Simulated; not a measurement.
# Sr6Mg23: one candidate structure

Where does Sr6Mg23 go from the start given, structure listed in a database for this formula (Fm-3m, No. 225)?

Program: an electronic-structure code. Level of theory: DFT PBE, scalar-relativistic, plane waves, PAW. These are calculated values, not measurements.

## Step 1: Starting point

It takes space group Fm-3m (No. 225, cubic). Conventional cell: a = 14.862 Å, b = 14.862 Å, c = 14.862 Å, α = 90.00°, β = 90.00°, γ = 90.00°. Sr (site symmetry 4mm) has 12 Mg at 3.61 to 3.77 Å as nearest neighbours. Around Mg (site symmetry m-3m) lie 8 Mg at 3.15 Å. Around Mg (site symmetry mmm) lie 8 Mg at 3.04 to 3.24 Å. Around Mg (site symmetry 3m) lie 10 Mg at 3.15 to 3.63 Å and 3 Sr at 3.61 Å. Around Mg (site symmetry 3m) lie 9 Mg at 3.04 to 3.21 Å.

Coordinates:

```
CELL_PARAMETERS angstrom
0.00000 7.43105 7.43105
7.43105 0.00000 7.43105
7.43105 7.43105 0.00000
ATOMIC_POSITIONS crystal
Sr 0.20678 0.20678 0.79322
Sr 0.20678 0.79322 0.79322
Sr 0.79322 0.20678 0.20678
Sr 0.20678 0.79322 0.20678
Sr 0.79322 0.20678 0.79322
Sr 0.79322 0.79322 0.20678
Mg 0.50000 0.50000 0.50000
Mg 0.50000 0.50000 0.00000
Mg 0.00000 0.50000 0.50000
Mg 0.50000 0.00000 0.00000
Mg 0.00000 0.00000 0.50000
Mg 0.00000 0.50000 0.00000
Mg 0.50000 0.00000 0.50000
Mg 0.62223 0.13332 0.62223
Mg 0.37777 0.37777 0.86668
Mg 0.86668 0.37777 0.37777
Mg 0.37777 0.37777 0.37777
Mg 0.13332 0.62223 0.62223
Mg 0.62223 0.62223 0.62223
Mg 0.62223 0.62223 0.13332
Mg 0.37777 0.86668 0.37777
Mg 0.82545 0.52366 0.82545
Mg 0.17455 0.17455 0.47634
Mg 0.47634 0.17455 0.17455
Mg 0.17455 0.17455 0.17455
Mg 0.52366 0.82545 0.82545
Mg 0.82545 0.82545 0.82545
Mg 0.82545 0.82545 0.52366
Mg 0.17455 0.47634 0.17455
```

## Step 2: Quick check of gap, pressure and forces

input.yaml reads:

```yaml
crystal:
  lattice:
    - [0.0, 7.4310461411, 7.4310461411]
    - [7.4310461411, 0.0, 7.4310461411]
    - [7.4310461411, 7.4310461411, 0.0]
  atoms:
    - { symbol: Sr, position: [0.20678288, 0.20678288, 0.79321712] }
    - { symbol: Sr, position: [0.20678288, 0.79321712, 0.79321712] }
    - { symbol: Sr, position: [0.79321712, 0.20678288, 0.20678288] }
    - { symbol: Sr, position: [0.20678288, 0.79321712, 0.20678288] }
    - { symbol: Sr, position: [0.79321712, 0.20678288, 0.79321712] }
    - { symbol: Sr, position: [0.79321712, 0.79321712, 0.20678288] }
    - { symbol: Mg, position: [0.5, 0.5, 0.5] }
    - { symbol: Mg, position: [0.5, 0.5, 0.0] }
    - { symbol: Mg, position: [0.0, 0.5, 0.5] }
    - { symbol: Mg, position: [0.5, 0.0, 0.0] }
    - { symbol: Mg, position: [0.0, 0.0, 0.5] }
    - { symbol: Mg, position: [0.0, 0.5, 0.0] }
    - { symbol: Mg, position: [0.5, 0.0, 0.5] }
    - { symbol: Mg, position: [0.62222633, 0.13332101, 0.62222633] }
    - { symbol: Mg, position: [0.37777367, 0.37777367, 0.86667899] }
    - { symbol: Mg, position: [0.86667899, 0.37777367, 0.37777367] }
    - { symbol: Mg, position: [0.37777367, 0.37777367, 0.37777367] }
    - { symbol: Mg, position: [0.13332101, 0.62222633, 0.62222633] }
    - { symbol: Mg, position: [0.62222633, 0.62222633, 0.62222633] }
    - { symbol: Mg, position: [0.62222633, 0.62222633, 0.13332101] }
    - { symbol: Mg, position: [0.37777367, 0.86667899, 0.37777367] }
    - { symbol: Mg, position: [0.8254454, 0.5236638, 0.8254454] }
    - { symbol: Mg, position: [0.1745546, 0.1745546, 0.4763362] }
    - { symbol: Mg, position: [0.4763362, 0.1745546, 0.1745546] }
    - { symbol: Mg, position: [0.1745546, 0.1745546, 0.1745546] }
    - { symbol: Mg, position: [0.5236638, 0.8254454, 0.8254454] }
    - { symbol: Mg, position: [0.8254454, 0.8254454, 0.8254454] }
    - { symbol: Mg, position: [0.8254454, 0.8254454, 0.5236638] }
    - { symbol: Mg, position: [0.1745546, 0.4763362, 0.1745546] }
basis:
  ecutwfc: 420
kpoints:
  mp_grid: { grid: [2, 2, 2] }
hamiltonian:
  xc: pbe
scf:
  occupations: { method: gaussian, width: 0.1 }
  lower_state_search: "off"
output:
  forces: true
  stress: true
  eigenvalues: true
```

Command:

```sh
$ dft run input.yaml --threads 1 --pin off --max-ram 2560MiB --backend cpu --events-out ev --progress --plain --runs-dir out
```

Log, shortened:

```text
[...]
SCF converged after 7 iterations
Free energy (F): -65514.384361 eV
[...]
E sigma→0 (E₀):  -65514.337868 eV
Entropy (-TS):   -0.092987 eV (-3.206 meV/atom)
Fermi energy:    5.478318 eV
[...]
--- Forces (eV/Å), atoms counted from 1 ---
  atom   1  Sr    -0.00000000    -0.00000000     0.09890007
  atom   2  Sr    -0.09890007     0.00000000     0.00000000
  atom   3  Sr     0.09890007    -0.00000000     0.00000000
  atom   4  Sr     0.00000000     0.09890007     0.00000000
  atom   5  Sr    -0.00000000    -0.09890007    -0.00000000
  atom   6  Sr     0.00000000     0.00000000    -0.09890007
  atom   7  Mg     0.00000000     0.00000000     0.00000000
  atom   8  Mg     0.00000000    -0.00000000     0.00000000
[...]
--- Stress (GPa, compression-positive) ---
        0.308023      -0.000000      -0.000000
       -0.000000       0.308023      -0.000000
       -0.000000       0.000000       0.308023
  P = ⅓ Tr σ = 0.3080 GPa (3.080 kbar)
--- Band table (eV) ---
[...]
```

Wall time 25 s (1 thread of Intel Xeon Platinum 8259CL at 2.50GHz (Skylake/Cascade Lake), shared host); peak memory 1.3 GiB.

From the probe: pressure 0.3 GPa, largest force 0.10 eV/Å, gap on this mesh none (metal). By this gap the next run takes a mesh of 6×6×6.

## Step 3: Full relaxation

input.yaml, as its differences from that of step 2:

```diff
@@ -38,3 +38,3 @@
 kpoints:
-  mp_grid: { grid: [2, 2, 2] }
+  mp_grid: { grid: [6, 6, 6] }
 hamiltonian:
@@ -43,3 +43,2 @@
   occupations: { method: gaussian, width: 0.1 }
-  lower_state_search: "off"
 output:
@@ -48 +47,6 @@
   eigenvalues: true
+relax:
+  adjacent_minimum: "off"
+  f_tol: 0.01
+  max_steps: 80
+  cell: { stress_tol: 0.05 }
```

Command:

```sh
$ dft run input.yaml --threads 1 --pin off --max-ram 2560MiB --backend cpu --events-out ev --progress --plain --runs-dir out
```

Log:

```text
Warning: RAYON_NUM_THREADS=1 ignored (pool sized by the plan → 1); use --threads N
Engine: dft, x86_64-unknown-linux-gnu
Pseudopotentials: kind: paw
Pseudopotential: Sr, paw, valence charge 10, recommended cutoff 420 eV (normal), Sr.paw
Pseudopotential: Mg, paw, valence charge 10, recommended cutoff 420 eV (normal), Mg.paw
Functional definition: PBE
  parameter kappa = 0.804
  parameter beta = 0.06672455060314922
  exchange = pbe_x(kappa = kappa, mu = beta*pi^2/3)
  correlation = pbe_c(beta = beta)
Crystal: 29 atoms, lattice volume = 820.691 Å³
Basis set: ecut = 420 eV, 16145 PW (Γ), exchange–correlation on 144×144×144 points (8 copies of the dense FFT grid, shifted against one another)
Bands: 174, of which v1, the nominal top of the filled ones, is band 145 counted from 1 (144 counted from 0)
Symmetry: 48 space group operations
Space group: Fm-3m (ITA 225), of the structure as read, at distance tolerance 9.4e-5 Å
k-points: 16 of 216
Non-local potential: Sr, projectors of the file, l = 0: 3, l = 1: 2, l = 2: 2
Non-local potential: Mg, projectors of the file, l = 0: 3, l = 1: 2, l = 2: 1
PAW form: soft (Blöchl's): semilocal exchange-correlation on the pseudo side does not see the compensation charge
PAW one-centre angular grid: Sr, 110 points (default); XC on 64 Gauss nodes
PAW one-centre angular grid: Mg, 110 points (default); XC on 64 Gauss nodes
Initial density: superposition of atomic densities (neutral atoms: chi_scale 0, normalization atom), corrected by the library's trained network
Initial wavefunctions: pseudopotential atomic-orbital guess
Functional: x = pbe(κ = 0.804, μ = 0.2195149727645171), c = pbe(β = 0.06672455060314922)
SCF iter   1: F=—  HF=-65515.137199 eV  |F-HF|=—  |Δ(HF+E_count)|=         —  Δρ=1.26e-3  dr2=9.21e-2  ethr=1.77e-3  ⟨swp⟩=11.6  Hψ=15247  notcnv=0  defer=1
preconditioner: auto → Kerker (q_TF=auto, 2.294 Å⁻¹)  [metal: Δε(μ)=0.002 eV  Ē_g=3.942 eV  σ=0.100 eV  W_gap=0.01  n_scr=168 (ndim 8)  ℏωp=9.9 eV  f_vac=0.000  D(μ)=20.45/eV (n_scr^D=136)]
SCF iter   2: F=—  HF=-65515.138330 eV  |F-HF|=—  |Δ(HF+E_count)|=   1.13e-3  Δρ=8.13e-4  dr2=3.51e-2  ethr=3.18e-5  ⟨swp⟩=2.0  Hψ=3564  notcnv=0  defer=1
SCF iter   3: F=—  HF=-65515.133163 eV  |F-HF|=—  |Δ(HF+E_count)|=   5.17e-3  Δρ=2.21e-4  dr2=2.23e-3  ethr=1.21e-5  ⟨swp⟩=2.0  Hψ=2886  notcnv=0  defer=1
SCF iter   4: F=—  HF=-65515.132737 eV  |F-HF|=—  |Δ(HF+E_count)|=   4.26e-4  Δρ=6.75e-5  dr2=9.43e-5  ethr=7.69e-7  ⟨swp⟩=2.0  Hψ=2889  notcnv=0  defer=1
SCF iter   5: F=—  HF=-65515.132417 eV  |F-HF|=—  |Δ(HF+E_count)|=   3.20e-4  Δρ=2.41e-5  dr2=8.75e-6  ethr=3.25e-8  ⟨swp⟩=3.0  Hψ=5456  notcnv=0  defer=1
SCF iter   6: F=—  HF=-65515.132413 eV  |F-HF|=—  |Δ(HF+E_count)|=   3.32e-6  Δρ=7.08e-6  dr2=9.49e-7  ethr=3.02e-9  ⟨swp⟩=2.0  Hψ=4786  notcnv=0  defer=1
SCF iter   7: F=-65515.132413 eV  HF=-65515.132413 eV  |F-HF|=1.75e-8  |Δ(HF+E_count)|=   1.43e-7  Δρ=2.06e-6  dr2=6.80e-8  ethr=3.45e-11  ⟨swp⟩=10.5  Hψ=13846  notcnv=0
SCF 1 converged in 7 iterations: F = -65515.132413 eV  dr2 = 6.80e-8
relax step   1: F+E_penalty+E_count = -65515.13241316 eV  Δ(F+E_penalty+E_count) = +0.000e0 eV  max|allowed force component| = 2.305e-2 eV/Å  Δτ_max = 0.0000 Å  P = +0.310 GPa  Ω = 820.691 Å³  (7 SCF iters, dr2 threshold 1.00e-7 eV, accepted)
[... 12 lines left out ...]
relax step   2: F+E_penalty+E_count = -65515.14174310 eV  Δ(F+E_penalty+E_count) = -9.330e-3 eV  max|allowed force component| = 7.829e-3 eV/Å  Δτ_max = 0.0085 Å  P = +0.056 GPa  Ω = 827.555 Å³  energy of the carried Pulay correction = -1.307e-4 eV  (5 SCF iters, dr2 threshold 2.40e-7 eV, accepted)
[... 10 lines left out ...]
relax step   3: F+E_penalty+E_count = -65515.14224615 eV  Δ(F+E_penalty+E_count) = -5.031e-4 eV  max|allowed force component| = 2.094e-3 eV/Å  Δτ_max = 0.0038 Å  P = -0.001 GPa  Ω = 828.994 Å³  energy of the carried Pulay correction = -1.580e-4 eV  (6 SCF iters, dr2 threshold 7.71e-9 eV, accepted)
[... 9 lines left out ...]
relax step   4: F+E_penalty+E_count = -65515.14239746 eV  Δ(F+E_penalty+E_count) = -1.513e-4 eV  max|allowed force component| = 2.093e-3 eV/Å  Δτ_max = 0.0000 Å  P = -0.001 GPa  Ω = 828.994 Å³  stress off target by 1.22e-3 GPa  SCF on the basis re-selected at this cell (its energy is not comparable with the rows above)  (4 SCF iters)
basis re-selected at this cell: Δ(F+E_penalty+E_count) = -1.513e-4 eV, ΔP = -0.000 GPa vs the last step (what re-selecting the basis moved, of the pressure what is left beyond the Pulay correction that the steps carried, after the strain that the cell walked since its last selection, with what the two solves' SCF thresholds leave and, on support functions, any second-order correction that the steps lacked; it is no measure of the basis error at this ecutwfc). This SCF's stress stands 1.22e-3 GPa from its target on what of the cell is left free (relax.cell.stress_tol is 5.00e-2 GPa) and its largest allowed force component is 2.09e-3 eV/Å (relax.f_tol is 1.00e-2 eV/Å): within both
SCF converged after 4 iterations
Free energy (F): -65515.142397 eV
Harris-Foulkes:  -65515.142397 eV  (|F-HF|=7.28e-11)
Internal energy: -65515.038712 eV  (E = F + TS)
E sigma→0 (E₀):  -65515.090555 eV
Entropy (-TS):   -0.103686 eV (-3.575 meV/atom)
Fermi energy:    5.471922 eV
--- Per-component energies (eV) ---
  E_band       = -8991.875185
  E_kinetic    = 3177.215554
  E_local      = -44562.345807  (includes V_loc(G=0)·N_el)
  E_nonlocal   = 3414.942151
  E_hartree    = 15837.603831
  E_xc         = -1683.798580
  E_vxc        = -1802.513185  (∫ρ·V_xc dr)
  E_paw        = -22896.057326  (= ΣΔE_a)
  E_vpaw       = -894.381630  (= ΣTr[D̂ρ^β])
  E_aug_tail   = -0.000076  (compensation charges beyond the density's cutoff)
  E_ewald      = -18802.598458
  E_smearing   = -0.103686  (= −TS)
  E_closure    = 0.000000  (closes the sum)
  Σ components = -65515.142397   (vs F -65515.142397, Δ=0.00e0)
--- Forces (eV/Å), atoms counted from 1 ---
  atom   1  Sr     0.00000000    -0.00000000    -0.00209335
  atom   2  Sr     0.00209335     0.00000000     0.00000000
  atom   3  Sr    -0.00209335    -0.00000000    -0.00000000
  atom   4  Sr     0.00000000    -0.00209335     0.00000000
  atom   5  Sr    -0.00000000     0.00209335    -0.00000000
  atom   6  Sr    -0.00000000     0.00000000     0.00209335
  atom   7  Mg     0.00000000    -0.00000000     0.00000000
  atom   8  Mg     0.00000000    -0.00000000     0.00000000
  atom   9  Mg     0.00000000    -0.00000000     0.00000000
  atom  10  Mg     0.00000000    -0.00000000    -0.00000000
  atom  11  Mg     0.00000000    -0.00000000    -0.00000000
  atom  12  Mg     0.00000000    -0.00000000    -0.00000000
  atom  13  Mg     0.00000000    -0.00000000    -0.00000000
  atom  14  Mg     0.00098617    -0.00098617     0.00098617
  atom  15  Mg    -0.00098617    -0.00098617     0.00098617
  atom  16  Mg     0.00098617    -0.00098617    -0.00098617
  atom  17  Mg     0.00098617     0.00098617     0.00098617
  atom  18  Mg    -0.00098617     0.00098617     0.00098617
  atom  19  Mg    -0.00098617    -0.00098617    -0.00098617
  atom  20  Mg     0.00098617     0.00098617    -0.00098617
  atom  21  Mg    -0.00098617     0.00098617    -0.00098617
  atom  22  Mg     0.00037986    -0.00037986     0.00037986
  atom  23  Mg    -0.00037986    -0.00037986     0.00037986
  atom  24  Mg     0.00037986    -0.00037986    -0.00037986
  atom  25  Mg     0.00037986     0.00037986     0.00037986
  atom  26  Mg    -0.00037986     0.00037986     0.00037986
  atom  27  Mg    -0.00037986    -0.00037986    -0.00037986
  atom  28  Mg     0.00037986     0.00037986    -0.00037986
  atom  29  Mg    -0.00037986     0.00037986    -0.00037986
  max |Σ_I F_I| component: 1.06e-17 eV/Å
--- Stress (GPa, compression-positive) ---
       -0.001218       0.000000      -0.000000
        0.000000      -0.001218      -0.000000
       -0.000000       0.000000      -0.001218
  P = ⅓ Tr σ = -0.0012 GPa (-0.012 kbar)
--- Band table (eV; the first three rows and the last of 16) ---
  k-point 0: bands = ["-70.5802", "-70.5430", "-70.5430", "-70.5430", "-70.5430", "-70.5429", "-70.5429", "-70.5429", "-70.5429", "-70.3277", "-70.3277", "-70.3277", "-70.3277", "-70.3277", "-70.3277", "-70.2544", "-70.2544", "-70.2534", "-70.2534", "-70.2534", "-70.2534", "-70.2534", "-70.2534", "-37.3344", "-37.3344", "-37.3344", "-37.3014", "-37.3014", "-37.3014", "-37.3014", "-37.3014", "-37.3006", "-37.3006", "-37.3006", "-37.3003", "-37.3003", "-37.3003", "-37.2995", "-37.2995", "-37.2995", "-37.2995", "-37.2995", "-37.2913", "-37.2900", "-37.2900", "-37.2900", "-37.2894", "-37.2893", "-37.2893", "-37.2893", "-37.0887", "-37.0887", "-37.0887", "-37.0883", "-37.0883", "-37.0883", "-37.0840", "-37.0840", "-37.0830", "-37.0830", "-37.0830", "-37.0812", "-37.0747", "-37.0747", "-37.0747", "-37.0746", "-37.0746", "-37.0746", "-37.0146", "-37.0146", "-37.0116", "-37.0116", "-37.0116", "-37.0106", "-37.0106", "-37.0096", "-37.0096", "-37.0096", "-37.0078", "-37.0078", "-37.0058", "-37.0058", "-37.0058", "-37.0049", "-37.0049", "-37.0049", "-37.0009", "-37.0009", "-37.0009", "-37.0006", "-37.0006", "-37.0006", "-30.4519", "-30.4483", "-30.4483", "-30.4483", "-30.4465", "-30.4465", "-12.5513", "-12.5151", "-12.5151", "-12.5151", "-12.4783", "-12.4783", "-12.4740", "-12.4740", "-12.4740", "-12.4426", "-12.4426", "-12.4426", "-12.4395", "-12.4395", "-12.4395", "-12.4217", "-12.4217", "-12.4217", "-0.6453", "0.5369", "1.2409", "1.2409", "1.2409", "1.4907", "1.7915", "1.7915", "1.7915", "2.1906", "2.1906", "2.5953", "2.5953", "2.5953", "3.5200", "4.4003", "4.4003", "4.4003", "4.6434", "4.6434", "4.6434", "4.9166", "4.9166", "4.9166", "5.0701", "5.2859", "5.2859", "5.5625", "5.8898", "5.8898", "5.8898", "5.9901", "5.9901", "5.9901", "6.0481", "6.0481", "6.5935", "6.5935", "6.5935", "6.6727", "6.6746", "6.6746", "6.6746", "6.9100", "6.9100", "6.9100", "7.0846", "7.0846", "7.0846", "7.3801", "7.3801", "7.3801", "7.5921", "7.7689", "7.7689", "8.3170", "8.3170", "8.5922"]
[... 3 lines left out ...]
--- Relaxed structure (3 steps of the walk, 3 accepted, 1 SCFs on fresh bases) ---
  F+E_penalty+E_count = -65515.14239746 eV   max|allowed force component| = 2.093e-3 eV/Å   (the final SCF, on the basis selected at the relaxed cell)
  cell:  # Å, volume = 828.9944 Å³
    - [1.540553888070776e-34, 7.456022260206875, 7.456022260206875]
    - [7.456022260206875, -4.299220152755654e-35, 7.456022260206875]
    - [7.456022260206875, 7.456022260206875, -9.912090907742204e-35]
  atoms:
    - { symbol: Sr, position: [0.20664343360152093, 0.20664343360152093, 0.793356566398479] }
    - { symbol: Sr, position: [0.20664343360152093, 0.793356566398479, 0.793356566398479] }
    - { symbol: Sr, position: [0.793356566398479, 0.20664343360152093, 0.20664343360152088] }
    - { symbol: Sr, position: [0.20664343360152093, 0.793356566398479, 0.20664343360152088] }
    - { symbol: Sr, position: [0.793356566398479, 0.20664343360152093, 0.793356566398479] }
    - { symbol: Sr, position: [0.793356566398479, 0.793356566398479, 0.20664343360152093] }
    - { symbol: Mg, position: [0.49999999999999994, 0.49999999999999994, 0.49999999999999994] }
    - { symbol: Mg, position: [0.49999999999999994, 0.49999999999999994, 0.0] }
    - { symbol: Mg, position: [0.0, 0.49999999999999994, 0.4999999999999999] }
    - { symbol: Mg, position: [0.49999999999999994, 0.0, 0.0] }
    - { symbol: Mg, position: [-6.414643160928669e-21, -6.414643160928669e-21, 0.49999999999999994] }
    - { symbol: Mg, position: [0.0, 0.49999999999999994, 0.0] }
    - { symbol: Mg, position: [0.49999999999999994, 0.0, 0.4999999999999999] }
    - { symbol: Mg, position: [0.6217499994653762, 0.13475000160387118, 0.6217499994653763] }
    - { symbol: Mg, position: [0.3782500005346237, 0.3782500005346237, 0.8652499983961288] }
    - { symbol: Mg, position: [0.8652499983961288, 0.3782500005346237, 0.37825000053462376] }
    - { symbol: Mg, position: [0.3782500005346237, 0.3782500005346237, 0.3782500005346237] }
    - { symbol: Mg, position: [0.13475000160387118, 0.6217499994653762, 0.6217499994653763] }
    - { symbol: Mg, position: [0.6217499994653762, 0.6217499994653762, 0.6217499994653762] }
    - { symbol: Mg, position: [0.6217499994653762, 0.6217499994653762, 0.13475000160387118] }
    - { symbol: Mg, position: [0.3782500005346237, 0.8652499983961288, 0.37825000053462376] }
    - { symbol: Mg, position: [0.8253931717713391, 0.5238204846859827, 0.8253931717713391] }
    - { symbol: Mg, position: [0.1746068282286609, 0.1746068282286609, 0.47617951531401714] }
    - { symbol: Mg, position: [0.47617951531401714, 0.1746068282286609, 0.17460682822866086] }
    - { symbol: Mg, position: [0.1746068282286609, 0.1746068282286609, 0.1746068282286609] }
    - { symbol: Mg, position: [0.5238204846859827, 0.8253931717713391, 0.8253931717713391] }
    - { symbol: Mg, position: [0.8253931717713391, 0.8253931717713391, 0.8253931717713391] }
    - { symbol: Mg, position: [0.8253931717713391, 0.8253931717713391, 0.5238204846859827] }
    - { symbol: Mg, position: [0.1746068282286609, 0.47617951531401714, 0.17460682822866086] }
```

Run time: 9.9 min. Hardware: 1 thread of Intel Xeon Platinum 8259CL at 2.50GHz (Skylake/Cascade Lake), shared host; peak memory 2 GiB.

Relaxation path:

| step | E - E(step 1) (eV/cell) | largest force component (eV/Å) | pressure (GPa) | volume (Å³) |
| --- | --- | --- | --- | --- |
| 1 | 0.0000 | 0.0230 | 0.31 | 820.69 |
| 2 | -0.0093 | 0.0078 | 0.06 | 827.55 |
| 3 | -0.0098 | 0.0021 | 0.00 | 828.99 |
| 4 | -0.0100 | 0.0021 | 0.00 | 828.99 |

Step 1 is the start. Step 4 repeats the geometry before it on a plane-wave basis chosen anew for that cell, so its energy need not be comparable with the rows above.

|  | before | after | change |
| --- | --- | --- | --- |
| a (Å) | 10.509 | 10.544 | +0.3 % |
| b (Å) | 10.509 | 10.544 | +0.3 % |
| c (Å) | 10.509 | 10.544 | +0.3 % |
| volume (Å³/atom) | 28.30 | 28.59 | +1.0 % |
| shortest distance (Å) | 3.040 | 3.051 | +0.3 % |
| space group (0.01 Å) | Fm-3m | Fm-3m | same |

Forces and stress were held to the start's 48 operations: a distortion of lower symmetry was not tested.

## Step 4: Results

Formation energies count from the elements, computed with the same settings in runs not shown here.

```
                          quantity                                                                         value
               cell (conventional)  a = 14.912 Å, b = 14.912 Å, c = 14.912 Å, α = 90.00°, β = 90.00°, γ = 90.00°
                       space group                                                               Fm-3m (No. 225)
                            volume                                                                 28.59 Å³/atom
                   gap on the mesh                                                                  none (metal)
formation energy from the elements                                                                -0.080 eV/atom
```

What this shows: The space group stayed Fm-3m, and from the first guess the volume went from 28.30 to 28.59 Å³/atom. With -0.08 eV/atom it lies under the elements, which doesn't yet make it stable against other compounds of them.
